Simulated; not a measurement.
## Sn3Te: equation of state with LDA

Crystal: Sn3Te.

```xyz
4
Lattice="-2.3009 2.3009 5.5165 2.3009 -2.3009 5.5165 2.3009 2.3009 -5.5165" Properties=species:S:1:pos:R:3 pbc="T T T"
Te    0.0000    0.0000    0.0000
Sn    0.0000    0.0000    5.5165
Sn    2.3009    0.0000    2.7582
Sn    0.0000    2.3009    2.7582
```

The cell comes from a database or a generator and needn't be the stable form of this composition.

* Program: an electronic-structure code
* Task: equation of state
* Functional: LDA
* Potentials or basis: built-in PAW
* Cutoff: 420 eV
* Density cutoff: 1680 eV
* k mesh: 8 × 8 × 8
* Occupations: fermi-dirac, width 0.05 eV
* Spin: no spin polarisation

```yaml
Equilibrium_volume: "26.68 Å³/atom (rough: see the caveat)"
Bulk_modulus_at_fixed_shape_and_positions: 57 GPa (rough)
```

Energy against volume, from the lowest point:
| volume (Å³/atom) | energy (meV/atom) |
| --- | --- |
| 27.453 | 0.00 |
| 28.037 | 7.38 |
| 28.621 | 18.16 |
| 29.205 | 31.95 |
| 29.789 | 48.38 |
| 30.373 | 67.14 |
| 30.958 | 87.94 |

All runs of the series together: 53 s on 2 threads of Arm Neoverse V2 (shared host).

Caveat: the minimum lies near or beyond the end of the volumes run; the cell was scaled at fixed shape and fractional positions, which overstates the stiffness of a crystal with free parameters, most of all of layers and chains. The run has no spin-orbit coupling, so splittings on Te are missing.
